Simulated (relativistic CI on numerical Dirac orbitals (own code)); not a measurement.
**Lu III (Lu²⁺): levels and lines**

The task is the spectrum of Lu²⁺: levels, purity of their labels, lifetimes and lines; runs with one setting changed show what the result hangs on.

Program: relativistic CI on numerical Dirac orbitals (own code) version 4. Level of theory: Dirac-Coulomb-Breit CI, KLI orbitals optimised for each configuration, model QED (radiative potential, 1s self-energy scaled to tabulated hydrogen-like ionisation energies), valence Slater integrals scaled by 0.85, P86 correlation energy added to each configuration. These are calculated values, not measurements, unless marked.

## 1. The atom as given

```
ion                       : Lu²⁺ (Lu III)
nuclear charge            : 71
electrons                 : 69
isotope                   : A = 175
first configuration typed : [Xe] 4f14 6s
```

Outer shells as boxes (Hund's rule):

first configuration typed
```
[Xe] core
4f [↑↓][↑↓][↑↓][↑↓][↑↓][↑↓][↑↓]
6s [↑ ]
```

## 2. CI with the chosen configurations

The run's settings:

```ini
atom Lu  Z=71  charge=2  electrons=69
nucleus A=175  rms_radius_fm=5.3700
hamiltonian dirac-coulomb  breit=on  qed=on  c_scale=1
orbitals kli  potential=per-configuration
slater_scale 0.85
correlation p86
mixing on
configurations
  [Xe] 4f14 6s
  [Xe] 4f14 5d
  [Xe] 4f14 6p
  [Xe] 4f14 6d
  [Xe] 4f14 6f
  [Xe] 4f13 5d 6s
  [Xe] 4f14 7s
  [Xe] 4f13 6s2
  [Xe] 4f14 7p
  [Xe] 4f14 5f
  [Xe] 4f14 8s
  [Xe] 4f14 7d
  [Xe] 4f14 8p
  [Xe] 4f14 5g
  [Xe] 4f14 9s
  [Xe] 4f13 6s 6p
  [Xe] 4f14 8d
  [Xe] 4f13 6s 7p
  [Xe] 4f13 5f 6s
end
```

The run is started by

```bash
> python run_levels.py task.json out
```

task.json lists these runs, among others, and the program works through them in turn.

## 4. No correlation estimate

Settings: those of step 2 with these lines changed.

```diff
@@ -5,3 +5,3 @@
 slater_scale 0.85
-correlation p86
+correlation none
 mixing on
```

## 5. Slater integrals scaled by 0.75

Settings: those of step 4 with these lines changed.

```diff
@@ -4,4 +4,4 @@
 orbitals kli  potential=per-configuration
-slater_scale 0.85
-correlation none
+slater_scale 0.75
+correlation p86
 mixing on
```

## 6. Without the Breit term

Settings: those of step 5 with these lines changed.

```diff
@@ -2,5 +2,5 @@
 nucleus A=175  rms_radius_fm=5.3700
-hamiltonian dirac-coulomb  breit=on  qed=on  c_scale=1
+hamiltonian dirac-coulomb  breit=off  qed=on  c_scale=1
 orbitals kli  potential=per-configuration
-slater_scale 0.75
+slater_scale 0.85
 correlation p86
```

## 7. The first 3 configurations alone

The run's settings:

```ini
atom Lu  Z=71  charge=2  electrons=69
nucleus A=175  rms_radius_fm=5.3700
hamiltonian dirac-coulomb  breit=on  qed=on  c_scale=1
orbitals kli  potential=per-configuration
slater_scale 0.85
correlation p86
mixing on
configurations
  [Xe] 4f14 6s
  [Xe] 4f14 5d
  [Xe] 4f14 6p
end
```

(Steps that only read results are left out.)

**Question.** What will these runs give? Wanted: lowest level; first excitation; lowest level of the other parity; fastest E1 line; ionisation energy; mean error of paired levels.

The runs gave:

| run | time | mean size of shift, levels followed (cm⁻¹) | lowest level | ionisation energy (eV) | mean error to measured (cm⁻¹) |
| --- | --- | --- | --- | --- | --- |
| main run | 1.5 s | 0 | 6s 2S1/2 | 20.431 | 4127 |
| no correlation estimate | 1.5 s | 2706 | 6s 2S1/2 | 19.872 | 6398 |
| Slater integrals scaled by 0.75 | 1.5 s | 402 | 6s 2S1/2 | 20.431 | 4221 |
| without the Breit term | 1.4 s | 804 | 6s 2S1/2 | 20.443 | 4024 |
| the first 3 configurations alone | 0.2 s | 509 | 6s 2S1/2 | - | - |

The measured ionisation energy (NIST) is 20.9594 eV.

| quantity | value |
| --- | --- |
| lowest level | 6s 2S1/2 |
| first excitation | 5d 2D3/2, 3685.6 cm⁻¹ |
| lowest level of the other parity | 6p 2P°1/2, 35879 cm⁻¹ |
| levels in the model | 163 |
| fastest E1 line (by rate) to the lowest level among the lowest 89 of 163 levels | 109.3 nm, from 4f13 6s 5d 2P°3/2 (ii) |
| ionisation energy | 20.431 eV |
| ionisation energy, measured (NIST) | 20.9594 eV |
| mean error of paired levels | 4127 cm⁻¹ over 14 |

6s 2S1/2 comes out lowest; its LS label holds 100 % and its jj label 100 %; over the low levels the means are 75 and 86 %, so jj coupling describes them better. The ionisation energy from the two ground configurations alone is 2.5 % below the measured value. The largest mover is «no correlation estimate» (2706 cm⁻¹ on average). No change brings the levels clearly nearer the measured ones. The scale of 0.85 was itself chosen against such measured levels. Near neutrality, missing correlation can shift configurations against each other by thousands of cm⁻¹. Lifetimes count radiative decay inside the model alone.

**Sources of the measured values.**

NIST reports: ionisation energy of Lu²⁺ 20.9594 eV.

Timing: 5 timed runs behind this needed 0.2 to 1.5 s of wall time each (median 1.5 s), on one thread of Intel Xeon 6975P-C (Granite Rapids). The hosts were shared with other jobs.
